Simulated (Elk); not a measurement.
Wanted: the native input for an Elk 11.2.3 (patched build) run.

| Property | Result |
| --- | --- |
| Task | single point |
| Functional | PBE |
| Potentials or basis | APW+lo converged |
| rgkmax | 10 |
| k mesh | 10 × 10 × 6 |
| Occupations | fermi-dirac, width 0.05 eV |
| Spin | no spin polarisation |
| tasks | [0] |
| Muffin-tin radii | Mo 2.33, Hf 2.51 bohr |
| gmaxvr | 20 |
| lmaxapw | 10 |
| lmaxo | 8 |
| nrmtscf | 1.5 |
| nxlo | 2 |
| lorbcnd | yes |
| nempty | 8 |
| epspot | 1e-06 |
| epsengy | 1e-05 |
| maxscl | 120 |
| tforce | yes |

The system is HfMo.

```
Hf Mo
1.0
     1.67120   -2.47247    0.00000
     1.67120    2.47247    0.00000
     0.00000    0.00000    4.44701
Hf Mo
1 1
Direct
  0.99106 0.98869 0.00228
  0.49411 0.49453 0.51419
```

The cell comes from a database or a generator and needn't be the stable form of this composition.

The cell isn't the ideal one: atoms moved at random, drawn with an rms of 0.05 Å.

One way to write it, as run:

elk.in

```
tasks
  0

xctype
  20

rgkmax
  10.0

gmaxvr
  20.0

lmaxapw
  10

lmaxo
  8

nrmtscf
  1.5

nxlo
  2

lorbcnd
  .true.

nempty
  8

epspot
  1e-06

epsengy
  1e-05

maxscl
  120

stype
  3

swidth
  0.001837466

tforce
  .true.

sppath
  './'

avec
  3.15811691352 -4.67228548218 0.00000000000
  3.15811691352 4.67228548218 0.00000000000
  0.00000000000 0.00000000000 8.40363286320

atoms
  2
  'Hf.in'
  1
  -0.0089450000 -0.0113060000 0.0022800000   0.000 0.000 0.000
  'Mo.in'
  1
  0.4941130000 0.4945280000 0.5141880000   0.000 0.000 0.000

ngridk
  10 10 6
```

Hf.in

```
 'Hf'                                       : spsymb
 'hafnium'                                  : spname
  -72.0000                                  : spzn
   325367.3659                              : spmass
  0.235702E-06    2.5100    52.7922    700    : rminsp, rmt, rmaxsp, nrmt
  21                                        : nstsp
   1   0   1   2.00000  T                   : nsp, lsp, ksp, occsp, spcore
   2   0   1   2.00000  T
   2   1   1   2.00000  T
   2   1   2   4.00000  T
   3   0   1   2.00000  T
   3   1   1   2.00000  T
   3   1   2   4.00000  T
   3   2   2   4.00000  T
   3   2   3   6.00000  T
   4   0   1   2.00000  T
   4   1   1   2.00000  T
   4   1   2   4.00000  T
   4   2   2   4.00000  T
   4   2   3   6.00000  T
   4   3   3   6.00000  F
   4   3   4   8.00000  F
   5   0   1   2.00000  F
   5   1   1   2.00000  F
   5   1   2   4.00000  F
   5   2   2   2.00000  F
   6   0   1   2.00000  F
   1                                        : apword
    0.1500   0  F                           : apwe0, apwdm, apwve
   0                                        : nlx
   7                                        : nlorb
   0   2                                    : lorbl, lorbord
    0.1500   0  F                           : lorbe0, lorbdm, lorbve
    0.1500   1  F
   1   2                                    : lorbl, lorbord
    0.1500   0  F                           : lorbe0, lorbdm, lorbve
    0.1500   1  F
   2   2                                    : lorbl, lorbord
    0.1500   0  F                           : lorbe0, lorbdm, lorbve
    0.1500   1  F
   3   2                                    : lorbl, lorbord
    0.1500   0  F                           : lorbe0, lorbdm, lorbve
    0.1500   1  F
   3   2                                    : lorbl, lorbord
    0.1500   0  F                           : lorbe0, lorbdm, lorbve
   -0.5852   0  T
   0   2                                    : lorbl, lorbord
    0.1500   0  F                           : lorbe0, lorbdm, lorbve
   -2.4529   0  T
   1   2                                    : lorbl, lorbord
    0.1500   0  F                           : lorbe0, lorbdm, lorbve
   -1.2221   0  T
```

Mo.in

```
 'Mo'                                       : spsymb
 'molybdenum'                               : spname
  -42.0000                                  : spzn
   174887.9214                              : spmass
  0.308607E-06    2.3300    48.6428    600    : rminsp, rmt, rmaxsp, nrmt
  15                                        : nstsp
   1   0   1   2.00000  T                   : nsp, lsp, ksp, occsp, spcore
   2   0   1   2.00000  T
   2   1   1   2.00000  T
   2   1   2   4.00000  T
   3   0   1   2.00000  T
   3   1   1   2.00000  T
   3   1   2   4.00000  T
   3   2   2   4.00000  T
   3   2   3   6.00000  T
   4   0   1   2.00000  F
   4   1   1   2.00000  F
   4   1   2   4.00000  F
   4   2   2   3.00000  F
   4   2   3   2.00000  F
   5   0   1   1.00000  F
   1                                        : apword
    0.1500   0  F                           : apwe0, apwdm, apwve
   0                                        : nlx
   6                                        : nlorb
   0   2                                    : lorbl, lorbord
    0.1500   0  F                           : lorbe0, lorbdm, lorbve
    0.1500   1  F
   1   2                                    : lorbl, lorbord
    0.1500   0  F                           : lorbe0, lorbdm, lorbve
    0.1500   1  F
   2   2                                    : lorbl, lorbord
    0.1500   0  F                           : lorbe0, lorbdm, lorbve
    0.1500   1  F
   0   2                                    : lorbl, lorbord
    0.1500   0  F                           : lorbe0, lorbdm, lorbve
   -2.3643   0  T
   1   2                                    : lorbl, lorbord
    0.1500   0  F                           : lorbe0, lorbdm, lorbve
   -1.3863   0  T
   2   2                                    : lorbl, lorbord
    0.1500   0  F                           : lorbe0, lorbdm, lorbve
   -0.1404   0  T
```

Potentials or basis: APW+lo converged.

Launch:

```sh
$ OMP_NUM_THREADS=4 elk
```

It gave:

- Largest force: 0.359 eV/Å
- Band gap on the k mesh: none (metal or under the smearing width)
- Density of states at the Fermi level: 2.07 states/eV per cell

Caveat: with lmaxo under 10 this program's forces and energies of distorted or low-symmetry cells aren't converged; forces at this basis size can be off by some per cent.

Wall time 12 min on 4 threads of Arm Neoverse V2, with other jobs on the host, peak memory 0.46 GiB.
